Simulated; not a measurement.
**CHGeN (triplet): wB97M-V, B2PLYP, RPA-PBE over vertical spin and charge gaps and displaced geometries, cc-pVDZ**

How well do these functionals follow the top wave-function level for CHGeN (triplet) over vertical spin and charge gaps and displaced geometries?

Method: cc-pVDZ, all electrons in the functionals, frozen cores in the correlation of double hybrids and RPA; program: unnamed code, Gaussian basis.

Plan: wB97M-V, B2PLYP, RPA-PBE, at charge 0, triplet; charge 0, singlet; charge 0, quintet; charge 1, doublet; charge 1, quartet; displaced geometry v1; displaced geometry v2.

22 further runs of the same task are left out: 10 that didn't finish, 12 set aside as unsound or not needed.

**1. What is computed**

The geometry is a PBE0/def2-TZVP stationary point (not a proven minimum). No spin-orbit coupling is included. The filled d shell of Ge may be among the frozen orbitals whatever the setting's name suggests; the logs give the count.

4 atoms, charge 0, spin multiplicity 3.

Atoms are counted from 1 here; the program's logs count them from 0.

Bond lengths: C1–Ge2 1.761 Å, C1–H4 1.081 Å, Ge2–N3 1.714 Å. Angles: Ge2–C1–H4 142.6°, C1–Ge2–N3 153.3°.

Coordinates:

```
C     0.00000   -0.32972    1.70884
Ge    0.00000    0.10433    0.00223
N     0.00000   -0.26521   -1.67136
H     0.00000    0.09574    2.70267
```

No dispersion term is added; wB97M-V holds VV10 nonlocal correlation.

The geometry shown and the zero of energy belong to the point charge 0, triplet. The yardstick, UCCSD(T), and other wave-function levels (R restricted, U unrestricted, valence and pair active spaces) come from earlier runs.

**2. wB97M-V, charge 0, triplet**

Input file in.yaml:

```yaml
crystal:
  periodic: [false, false, false]
  atoms:
    - {symbol: C, position_ang: [0.000000, -0.329717, 1.708835]}
    - {symbol: Ge, position_ang: [0.000000, 0.104328, 0.002227]}
    - {symbol: N, position_ang: [0.000000, -0.265212, -1.671357]}
    - {symbol: H, position_ang: [0.000000, 0.095735, 2.702665]}
basis:
  gaussian: {orbitals: cc-pVDZ}
magnetization: {spin_polarized: true, initial_magnetization: 2}
hamiltonian: {xc: {name: wB97M-V}}
output: {orbitals: {seedname: orbitals}}
```

On the command line:

```console
> dft run in.yaml --threads 1 --pin off --events-out ev --progress --plain --max-ram 2393MiB
```

The program printed, cut to the lines that bear on the results:

```text
Functional definition: wB97M-V
  name "wB97M-V"
  cite "Mardirossian & Head-Gordon, J. Chem. Phys. 144, 214110 (2016) doi:10.1063/1.4952647"
  cite "Becke, J. Chem. Phys. 107, 8554 (1997) doi:10.1063/1.475007"
  cite "Vydrov & Van Voorhis, J. Chem. Phys. 133, 244103 (2010) doi:10.1063/1.3521275"
  # Of w^i u^j: cxij and so on, Table III.
[...]
  gx(w, u) = 1 - cx + cx01*u + cx10*w
  gss(w, u) = css00 + css04*u^4 + css10*w + css20*w^2 + css43*w^4*u^3
  gos(w, u) = cos00 + cos10*w + (cos20 + cos21*u)*w^2 + (cos60 + cos61*u)*w^6
[...]
      + integral(e_c_pw_mod_opposite_spin*gos(b97_w_opposite, b97_u_opposite)) + vv10(b, c)
642 factors; integrals over basis functions are off by at most 5.8e-4 eV
169 factors; integrals over basis functions are off by at most 4.1e-6 eV
[...]
mean field -59049.83829054 eV, -2170.0415317595 hartree, gradient 3.5e-5 eV, S^2 2.307076; 3 other end points of the search recorded, 0 dependent functions left out
reference -59049.83832126 eV, -2170.0415328884 hartree; 24, 22 occupied and 36, 38 virtual orbitals, 642 factors
Total energy: -59049.83832126 eV, -2170.0415328884 hartree
```

Wall time 15 s (1 thread of Arm Neoverse V2, shared host).

From the report: ⟨S²⟩ of the determinant 2.307 (pure triplet: 2.00).

**3. wB97M-V, charge 0, singlet**

Edit in.yaml of step 2 so:

```diff
@@ -9,4 +9,4 @@
   gaussian: {orbitals: cc-pVDZ}
-magnetization: {spin_polarized: true, initial_magnetization: 2}
+magnetization: {spin_polarized: true, initial_magnetization: 0}
 hamiltonian: {xc: {name: wB97M-V}}
-output: {orbitals: {seedname: orbitals}}
+output: {forces: true, orbitals: {seedname: orbitals}}
```

Launched as before.

The program printed, cut to the lines that bear on the results:

```text
Functional definition: wB97M-V
  name "wB97M-V"
  cite "Mardirossian & Head-Gordon, J. Chem. Phys. 144, 214110 (2016) doi:10.1063/1.4952647"
  cite "Becke, J. Chem. Phys. 107, 8554 (1997) doi:10.1063/1.475007"
  cite "Vydrov & Van Voorhis, J. Chem. Phys. 133, 244103 (2010) doi:10.1063/1.3521275"
  # Of w^i u^j: cxij and so on, Table III.
[...]
  gx(w, u) = 1 - cx + cx01*u + cx10*w
  gss(w, u) = css00 + css04*u^4 + css10*w + css20*w^2 + css43*w^4*u^3
  gos(w, u) = cos00 + cos10*w + (cos20 + cos21*u)*w^2 + (cos60 + cos61*u)*w^6
[...]
      + integral(e_c_pw_mod_opposite_spin*gos(b97_w_opposite, b97_u_opposite)) + vv10(b, c)
642 factors; integrals over basis functions are off by at most 5.8e-4 eV
169 factors; integrals over basis functions are off by at most 4.1e-6 eV
[...]
mean field -59049.29246725 eV, -2170.0214731234 hartree, gradient 1.8e-8 eV, S^2 1.031672; 10 other end points of the search recorded, 0 dependent functions left out
[...]
reference -59049.29249830 eV, -2170.0214742646 hartree; 23, 23 occupied and 37, 37 virtual orbitals, 642 factors
Total energy: -59049.29249830 eV, -2170.0214742646 hartree
Atom 0 at     0.000000    -0.329717     1.708835 Å, force    -0.000000    -0.308006    -0.330750 eV/Å
Atom 1 at     0.000000     0.104328     0.002227 Å, force     0.000000     0.076214     0.178191 eV/Å
Atom 2 at     0.000000    -0.265212    -1.671357 Å, force    -0.000000    -0.020820    -0.136066 eV/Å
Atom 3 at     0.000000     0.095735     2.702665 Å, force     0.000000     0.252612     0.288625 eV/Å
Dipole moment:    -0.000000     0.264641     0.535445 e Å
```

Wall time 79 s (1 thread of Arm Neoverse V2, shared host); peak memory 0.27 GiB.

From the report: ⟨S²⟩ of the determinant 1.032 (pure singlet: 0.00). The determinant is far from a pure spin state, so its energy mixes those of several spin states (harmless only where they are near-degenerate, as at dissociation).

From charge 0, triplet: +12.6 kcal/mol.

**4. wB97M-V, charge 0, quintet**

Edit in.yaml of step 3 so:

```diff
@@ -9,4 +9,4 @@
   gaussian: {orbitals: cc-pVDZ}
-magnetization: {spin_polarized: true, initial_magnetization: 0}
+magnetization: {spin_polarized: true, initial_magnetization: 4}
 hamiltonian: {xc: {name: wB97M-V}}
-output: {forces: true, orbitals: {seedname: orbitals}}
+output: {orbitals: {seedname: orbitals}}
```

Same command.

The program printed, cut to the lines that bear on the results:

```text
Functional definition: wB97M-V
  name "wB97M-V"
  cite "Mardirossian & Head-Gordon, J. Chem. Phys. 144, 214110 (2016) doi:10.1063/1.4952647"
  cite "Becke, J. Chem. Phys. 107, 8554 (1997) doi:10.1063/1.475007"
  cite "Vydrov & Van Voorhis, J. Chem. Phys. 133, 244103 (2010) doi:10.1063/1.3521275"
  # Of w^i u^j: cxij and so on, Table III.
[...]
  gx(w, u) = 1 - cx + cx01*u + cx10*w
  gss(w, u) = css00 + css04*u^4 + css10*w + css20*w^2 + css43*w^4*u^3
  gos(w, u) = cos00 + cos10*w + (cos20 + cos21*u)*w^2 + (cos60 + cos61*u)*w^6
[...]
      + integral(e_c_pw_mod_opposite_spin*gos(b97_w_opposite, b97_u_opposite)) + vv10(b, c)
642 factors; integrals over basis functions are off by at most 5.8e-4 eV
169 factors; integrals over basis functions are off by at most 4.1e-6 eV
[...]
mean field -59047.25320277 eV, -2169.9465315362 hartree, gradient 9.2e-6 eV, S^2 6.101771; 3 other end points of the search recorded, 0 dependent functions left out
reference -59047.25323353 eV, -2169.9465326665 hartree; 25, 21 occupied and 35, 39 virtual orbitals, 642 factors
Total energy: -59047.25323353 eV, -2169.9465326665 hartree
```

Wall time 22 s (1 thread of Arm Neoverse V2, shared host); peak memory 0.26 GiB.

From the report: ⟨S²⟩ of the determinant 6.102 (pure quintet: 6.00).

From charge 0, triplet: +59.6 kcal/mol.

**5. wB97M-V, charge 1, doublet**

Edit in.yaml of step 4 so:

```diff
@@ -9,3 +9,4 @@
   gaussian: {orbitals: cc-pVDZ}
-magnetization: {spin_polarized: true, initial_magnetization: 4}
+total_charge: 1
+magnetization: {spin_polarized: true, initial_magnetization: 1}
 hamiltonian: {xc: {name: wB97M-V}}
```

Same command.

The program printed, cut to the lines that bear on the results:

```text
Functional definition: wB97M-V
  name "wB97M-V"
  cite "Mardirossian & Head-Gordon, J. Chem. Phys. 144, 214110 (2016) doi:10.1063/1.4952647"
  cite "Becke, J. Chem. Phys. 107, 8554 (1997) doi:10.1063/1.475007"
  cite "Vydrov & Van Voorhis, J. Chem. Phys. 133, 244103 (2010) doi:10.1063/1.3521275"
  # Of w^i u^j: cxij and so on, Table III.
[...]
  gx(w, u) = 1 - cx + cx01*u + cx10*w
  gss(w, u) = css00 + css04*u^4 + css10*w + css20*w^2 + css43*w^4*u^3
  gos(w, u) = cos00 + cos10*w + (cos20 + cos21*u)*w^2 + (cos60 + cos61*u)*w^6
[...]
      + integral(e_c_pw_mod_opposite_spin*gos(b97_w_opposite, b97_u_opposite)) + vv10(b, c)
642 factors; integrals over basis functions are off by at most 5.8e-4 eV
169 factors; integrals over basis functions are off by at most 4.1e-6 eV
[...]
mean field -59040.25686238 eV, -2169.6894207692 hartree, gradient 9.9e-7 eV, S^2 1.692672; 9 other end points of the search recorded, 0 dependent functions left out
reference -59040.25689280 eV, -2169.6894218869 hartree; 23, 22 occupied and 37, 38 virtual orbitals, 642 factors
Total energy: -59040.25689280 eV, -2169.6894218869 hartree
```

It took 65 s on 1 thread of Arm Neoverse V2, shared host; peak memory 0.26 GiB.

From the report: ⟨S²⟩ of the determinant 1.693 (pure doublet: 0.75). The determinant is far from a pure spin state, so its energy mixes those of several spin states (harmless only where they are near-degenerate, as at dissociation).

From charge 0, triplet: +221.0 kcal/mol.

**6. wB97M-V, charge 1, quartet**

Edit in.yaml of step 5 so:

```diff
@@ -10,3 +10,3 @@
 total_charge: 1
-magnetization: {spin_polarized: true, initial_magnetization: 1}
+magnetization: {spin_polarized: true, initial_magnetization: 3}
 hamiltonian: {xc: {name: wB97M-V}}
```

Same command.

The program printed, cut to the lines that bear on the results:

```text
Functional definition: wB97M-V
  name "wB97M-V"
  cite "Mardirossian & Head-Gordon, J. Chem. Phys. 144, 214110 (2016) doi:10.1063/1.4952647"
  cite "Becke, J. Chem. Phys. 107, 8554 (1997) doi:10.1063/1.475007"
  cite "Vydrov & Van Voorhis, J. Chem. Phys. 133, 244103 (2010) doi:10.1063/1.3521275"
  # Of w^i u^j: cxij and so on, Table III.
[...]
  gx(w, u) = 1 - cx + cx01*u + cx10*w
  gss(w, u) = css00 + css04*u^4 + css10*w + css20*w^2 + css43*w^4*u^3
  gos(w, u) = cos00 + cos10*w + (cos20 + cos21*u)*w^2 + (cos60 + cos61*u)*w^6
[...]
      + integral(e_c_pw_mod_opposite_spin*gos(b97_w_opposite, b97_u_opposite)) + vv10(b, c)
642 factors; integrals over basis functions are off by at most 5.8e-4 eV
169 factors; integrals over basis functions are off by at most 4.1e-6 eV
[...]
mean field -59040.31632215 eV, -2169.6916058754 hartree, gradient 5.3e-6 eV, S^2 3.933660; 2 other end points of the search recorded, 0 dependent functions left out
reference -59040.31635248 eV, -2169.6916069899 hartree; 24, 21 occupied and 36, 39 virtual orbitals, 642 factors
Total energy: -59040.31635248 eV, -2169.6916069899 hartree
```

Wall time 37 s (1 thread of Arm Neoverse V2, shared host); peak memory 0.26 GiB.

From the report: ⟨S²⟩ of the determinant 3.934 (pure quartet: 3.75).

From charge 0, triplet: +219.6 kcal/mol.

**7. wB97M-V, displaced geometry v1**

Input file in.yaml:

```yaml
crystal:
  periodic: [false, false, false]
  atoms:
    - {symbol: C, position_ang: [-0.005454, -0.323820, 1.724762]}
    - {symbol: Ge, position_ang: [-0.006287, 0.094083, 0.007001]}
    - {symbol: N, position_ang: [0.041677, -0.216147, -1.709196]}
    - {symbol: H, position_ang: [-0.061100, 0.081986, 2.694628]}
basis:
  gaussian: {orbitals: cc-pVDZ}
magnetization: {spin_polarized: true, initial_magnetization: 2}
hamiltonian: {xc: {name: wB97M-V}}
output: {orbitals: {seedname: orbitals}}
```

Same command.

The program printed, cut to the lines that bear on the results:

```text
Functional definition: wB97M-V
  name "wB97M-V"
  cite "Mardirossian & Head-Gordon, J. Chem. Phys. 144, 214110 (2016) doi:10.1063/1.4952647"
  cite "Becke, J. Chem. Phys. 107, 8554 (1997) doi:10.1063/1.475007"
  cite "Vydrov & Van Voorhis, J. Chem. Phys. 133, 244103 (2010) doi:10.1063/1.3521275"
  # Of w^i u^j: cxij and so on, Table III.
[...]
  gx(w, u) = 1 - cx + cx01*u + cx10*w
  gss(w, u) = css00 + css04*u^4 + css10*w + css20*w^2 + css43*w^4*u^3
  gos(w, u) = cos00 + cos10*w + (cos20 + cos21*u)*w^2 + (cos60 + cos61*u)*w^6
[...]
      + integral(e_c_pw_mod_opposite_spin*gos(b97_w_opposite, b97_u_opposite)) + vv10(b, c)
642 factors; integrals over basis functions are off by at most 5.5e-4 eV
170 factors; integrals over basis functions are off by at most 4.3e-6 eV
[...]
mean field -59049.79275973 eV, -2170.0398585330 hartree, gradient 2.9e-5 eV, S^2 2.323306; 4 other end points of the search recorded, 0 dependent functions left out
reference -59049.79279031 eV, -2170.0398596567 hartree; 24, 22 occupied and 36, 38 virtual orbitals, 642 factors
Total energy: -59049.79279031 eV, -2170.0398596567 hartree
```

Wall time 17 s (1 thread of Arm Neoverse V2, shared host).

From the report: ⟨S²⟩ of the determinant 2.323 (pure triplet: 2.00).

From charge 0, triplet: +1.0 kcal/mol.

**8. wB97M-V, displaced geometry v2**

Input file in.yaml:

```yaml
crystal:
  periodic: [false, false, false]
  atoms:
    - {symbol: C, position_ang: [0.132622, -0.331638, 1.699687]}
    - {symbol: Ge, position_ang: [-0.032252, 0.110781, 0.004672]}
    - {symbol: N, position_ang: [0.044368, -0.291183, -1.677092]}
    - {symbol: H, position_ang: [0.127477, 0.014494, 2.715144]}
basis:
  gaussian: {orbitals: cc-pVDZ}
magnetization: {spin_polarized: true, initial_magnetization: 2}
hamiltonian: {xc: {name: wB97M-V}}
output: {orbitals: {seedname: orbitals}}
```

Same command.

The program printed, cut to the lines that bear on the results:

```text
Functional definition: wB97M-V
  name "wB97M-V"
  cite "Mardirossian & Head-Gordon, J. Chem. Phys. 144, 214110 (2016) doi:10.1063/1.4952647"
  cite "Becke, J. Chem. Phys. 107, 8554 (1997) doi:10.1063/1.475007"
  cite "Vydrov & Van Voorhis, J. Chem. Phys. 133, 244103 (2010) doi:10.1063/1.3521275"
  # Of w^i u^j: cxij and so on, Table III.
[...]
  gx(w, u) = 1 - cx + cx01*u + cx10*w
  gss(w, u) = css00 + css04*u^4 + css10*w + css20*w^2 + css43*w^4*u^3
  gos(w, u) = cos00 + cos10*w + (cos20 + cos21*u)*w^2 + (cos60 + cos61*u)*w^6
[...]
      + integral(e_c_pw_mod_opposite_spin*gos(b97_w_opposite, b97_u_opposite)) + vv10(b, c)
642 factors; integrals over basis functions are off by at most 5.6e-4 eV
170 factors; integrals over basis functions are off by at most 4.2e-6 eV
[...]
mean field -59049.83242173 eV, -2170.0413160847 hartree, gradient 3.9e-5 eV, S^2 2.325118; 4 other end points of the search recorded, 0 dependent functions left out
reference -59049.83245249 eV, -2170.0413172150 hartree; 24, 22 occupied and 36, 38 virtual orbitals, 642 factors
Total energy: -59049.83245249 eV, -2170.0413172150 hartree
```

Run time: 17 s. Hardware: 1 thread of Arm Neoverse V2, shared host.

From the report: ⟨S²⟩ of the determinant 2.325 (pure triplet: 2.00).

From charge 0, triplet: +0.1 kcal/mol.

**9. B2PLYP, charge 0, triplet**

Input file in.yaml:

```yaml
crystal:
  periodic: [false, false, false]
  atoms:
    - {symbol: C, position_ang: [0.000000, -0.329717, 1.708835]}
    - {symbol: Ge, position_ang: [0.000000, 0.104328, 0.002227]}
    - {symbol: N, position_ang: [0.000000, -0.265212, -1.671357]}
    - {symbol: H, position_ang: [0.000000, 0.095735, 2.702665]}
basis:
  gaussian: {orbitals: cc-pVDZ}
magnetization: {spin_polarized: true, initial_magnetization: 2}
hamiltonian: {xc: {name: B2PLYP}}
correlation: {electrons: outside_noble_gas}
```

The command is unchanged.

The program printed, cut to the lines that bear on the results:

```text
Functional definition: B2PLYP
  name "B2PLYP"
  cite "Grimme, J. Chem. Phys. 124, 034108 (2006) doi:10.1063/1.2148954"
  cite "Becke, Phys. Rev. A 38, 3098 (1988) doi:10.1103/PhysRevA.38.3098"
  cite "Lee, Yang & Parr, Phys. Rev. B 37, 785 (1988) doi:10.1103/PhysRevB.37.785"
[...]
642 factors; integrals over basis functions are off by at most 5.8e-4 eV
[...]
mean field -59037.21931169 eV, -2169.5777928402 hartree, gradient 8.5e-6 eV, S^2 2.536033; 8 other end points of the search recorded, 0 dependent functions left out
16 core orbitals not correlated: weight in the atoms' cores, before any rotation towards them, 0.990 or more for the frozen orbitals, at most 0.007 for the correlated occupied ones
reference -59037.21943282 eV, -2169.5777972914 hartree; 8, 6 occupied and 36, 38 virtual orbitals, 642 factors
second order -10.85159772 eV of doubles, -0.00000000 eV of singles
Total energy: -59040.14936420 eV, -2169.6854702838 hartree
```

Run time: 11 s. Hardware: 1 thread of Arm Neoverse V2, shared host.

From the report: ⟨S²⟩ of the determinant 2.536 (pure triplet: 2.00). The determinant is far from a pure spin state, so its energy mixes those of several spin states (harmless only where they are near-degenerate, as at dissociation).

**10. B2PLYP, charge 0, singlet**

Edit in.yaml of step 9 so:

```diff
@@ -9,3 +9,3 @@
   gaussian: {orbitals: cc-pVDZ}
-magnetization: {spin_polarized: true, initial_magnetization: 2}
+magnetization: {spin_polarized: true, initial_magnetization: 0}
 hamiltonian: {xc: {name: B2PLYP}}
```

The command is unchanged.

The program printed, cut to the lines that bear on the results:

```text
Functional definition: B2PLYP
  name "B2PLYP"
  cite "Grimme, J. Chem. Phys. 124, 034108 (2006) doi:10.1063/1.2148954"
  cite "Becke, Phys. Rev. A 38, 3098 (1988) doi:10.1103/PhysRevA.38.3098"
  cite "Lee, Yang & Parr, Phys. Rev. B 37, 785 (1988) doi:10.1103/PhysRevB.37.785"
[...]
642 factors; integrals over basis functions are off by at most 5.8e-4 eV
[...]
mean field -59036.52612243 eV, -2169.5523186045 hartree, gradient 1.8e-6 eV, S^2 1.197060; 14 other end points of the search recorded, 0 dependent functions left out
16 core orbitals not correlated: weight in the atoms' cores, before any rotation towards them, 0.993 or more for the frozen orbitals, at most 0.005 for the correlated occupied ones
reference -59036.52624088 eV, -2169.5523229577 hartree; 7, 7 occupied and 37, 37 virtual orbitals, 642 factors
second order -12.09335903 eV of doubles, -0.00000000 eV of singles
Total energy: -59039.79144782 eV, -2169.6723170994 hartree
```

Run time: 32 s. Hardware: 1 thread of Arm Neoverse V2, shared host.

From the report: ⟨S²⟩ of the determinant 1.197 (pure singlet: 0.00). The determinant is far from a pure spin state, so its energy mixes those of several spin states (harmless only where they are near-degenerate, as at dissociation).

From charge 0, triplet: +8.3 kcal/mol.

**11. B2PLYP, charge 0, quintet**

Edit in.yaml of step 10 so:

```diff
@@ -9,3 +9,3 @@
   gaussian: {orbitals: cc-pVDZ}
-magnetization: {spin_polarized: true, initial_magnetization: 0}
+magnetization: {spin_polarized: true, initial_magnetization: 4}
 hamiltonian: {xc: {name: B2PLYP}}
```

Launched as before.

The program printed, cut to the lines that bear on the results:

```text
Functional definition: B2PLYP
  name "B2PLYP"
  cite "Grimme, J. Chem. Phys. 124, 034108 (2006) doi:10.1063/1.2148954"
  cite "Becke, Phys. Rev. A 38, 3098 (1988) doi:10.1103/PhysRevA.38.3098"
  cite "Lee, Yang & Parr, Phys. Rev. B 37, 785 (1988) doi:10.1103/PhysRevB.37.785"
[...]
642 factors; integrals over basis functions are off by at most 5.8e-4 eV
[...]
mean field -59034.89317174 eV, -2169.4923087735 hartree, gradient 2.2e-6 eV, S^2 6.185490; 4 other end points of the search recorded, 0 dependent functions left out
16 core orbitals not correlated: weight in the atoms' cores, before any rotation towards them, 0.990 or more for the frozen orbitals, at most 0.008 for the correlated occupied ones
reference -59034.89329226 eV, -2169.4923132027 hartree; 9, 5 occupied and 35, 39 virtual orbitals, 642 factors
second order -9.42435108 eV of doubles, -0.00000000 eV of singles
Total energy: -59037.43786705 eV, -2169.5858246015 hartree
```

Run time: 11 s. Hardware: 1 thread of Arm Neoverse V2, shared host.

From the report: ⟨S²⟩ of the determinant 6.185 (pure quintet: 6.00).

From charge 0, triplet: +62.5 kcal/mol.

**12. B2PLYP, charge 1, doublet**

Edit in.yaml of step 11 so:

```diff
@@ -9,3 +9,4 @@
   gaussian: {orbitals: cc-pVDZ}
-magnetization: {spin_polarized: true, initial_magnetization: 4}
+total_charge: 1
+magnetization: {spin_polarized: true, initial_magnetization: 1}
 hamiltonian: {xc: {name: B2PLYP}}
```

The command is unchanged.

The program printed, cut to the lines that bear on the results:

```text
Functional definition: B2PLYP
  name "B2PLYP"
  cite "Grimme, J. Chem. Phys. 124, 034108 (2006) doi:10.1063/1.2148954"
  cite "Becke, Phys. Rev. A 38, 3098 (1988) doi:10.1103/PhysRevA.38.3098"
  cite "Lee, Yang & Parr, Phys. Rev. B 37, 785 (1988) doi:10.1103/PhysRevB.37.785"
[...]
642 factors; integrals over basis functions are off by at most 5.8e-4 eV
[...]
mean field -59028.02862184 eV, -2169.2400412177 hartree, gradient 2.1e-6 eV, S^2 1.923420; 13 other end points of the search recorded, 0 dependent functions left out
16 core orbitals not correlated: weight in the atoms' cores, before any rotation towards them, 0.992 or more for the frozen orbitals, at most 0.008 for the correlated occupied ones
reference -59028.02873605 eV, -2169.2400454149 hartree; 7, 6 occupied and 37, 38 virtual orbitals, 642 factors
second order -9.49662590 eV of doubles, -0.00000000 eV of singles
Total energy: -59030.59282504 eV, -2169.3342739473 hartree
```

Run time: 24 s. Hardware: 1 thread of Arm Neoverse V2, shared host.

From the report: ⟨S²⟩ of the determinant 1.923 (pure doublet: 0.75). The determinant is far from a pure spin state, so its energy mixes those of several spin states (harmless only where they are near-degenerate, as at dissociation).

From charge 0, triplet: +220.4 kcal/mol.

(Continued in part 2 of 2.)
